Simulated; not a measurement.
Crystal: Cu3O2.

```
Cu O
1.0
    -2.02298    2.02298    3.67362
     2.02298   -2.02298    3.67362
     2.02298    2.02298   -3.67362
Cu O
3 2
Direct
  0.00000 0.00000 0.00000
  0.75000 0.25000 0.50000
  0.25000 0.75000 0.50000
  0.50000 0.00000 0.50000
  0.00000 0.50000 0.50000
```

The cell comes from a database or a generator and needn't be the stable form of this composition.

```yaml
Program: an electronic-structure code
Task: single point
Functional: PBEsol
Potentials_or_basis: built-in PAW
Cutoff: "420 eV (not typed: the program's choice for these potentials)"
k_mesh: 9 × 9 × 9
Occupations: fermi-dirac, width 0.05 eV
Spin: no spin polarisation
```

On this cell: pressure -6.2 GPa; largest force under 0.003 eV/Å; band gap on the k mesh none (metal or under the smearing width).

The same run follows on a disturbed copy (atoms moved at random, drawn with an rms of 0.05 Å):

```xyz
5
Lattice="-2.0230 2.0230 3.6736 2.0230 -2.0230 3.6736 2.0230 2.0230 -3.6736" Properties=species:S:1:pos:R:3 pbc="T T T"
Cu    0.0593    0.0371   -0.0039
Cu    0.0112    1.9641    1.8003
Cu    2.0288    0.0310    1.8790
O    -0.0155    2.0425    0.0007
O     2.0125    0.0113    0.0417
```

Task: What does the disturbed cell give?

Result: The energy (extrapolated to zero smearing) moves by +15.6 meV/atom; pressure -5.4 GPa; largest force 1.223 eV/Å; band gap on the k mesh none (metal or under the smearing width).

Forces in eV/Å, atoms in the order of the input:
```
Cu  -0.541 -0.224  0.026
Cu   0.014  0.187  1.209
Cu   0.025 -0.035 -0.636
O    0.061  0.086  0.023
O    0.441 -0.014 -0.623
```

Stress tensor (GPa, compression positive):
```
-5.04 -0.07  0.10
-0.07 -3.69  0.10
 0.10  0.10 -7.55
```

Caveats: an odd number of electrons without spin polarisation forces a metal; a magnetic or distorted state may lie lower; the run has no spin polarisation; semilocal functionals often make such compounds metallic where correlation or magnetic order opens a gap, which also shifts bond lengths; the PAW data sets come from PBE, with cores solved anew for the run's functional, which leaves a small shift of forces and pressure.

Time and hardware: of two timed runs behind this (PBEsol single point; inputs of 5 atoms), the shorter took 6 s of wall time and the longer 63 s, on one thread of Intel Xeon at 2.3 GHz. Launch command: `dft run input.yaml --threads 1 --pin off --max-ram 3584MiB --backend cpu --events-out ev --progress --plain --runs-dir out`. The hosts were shared with other jobs. The program was a development build.
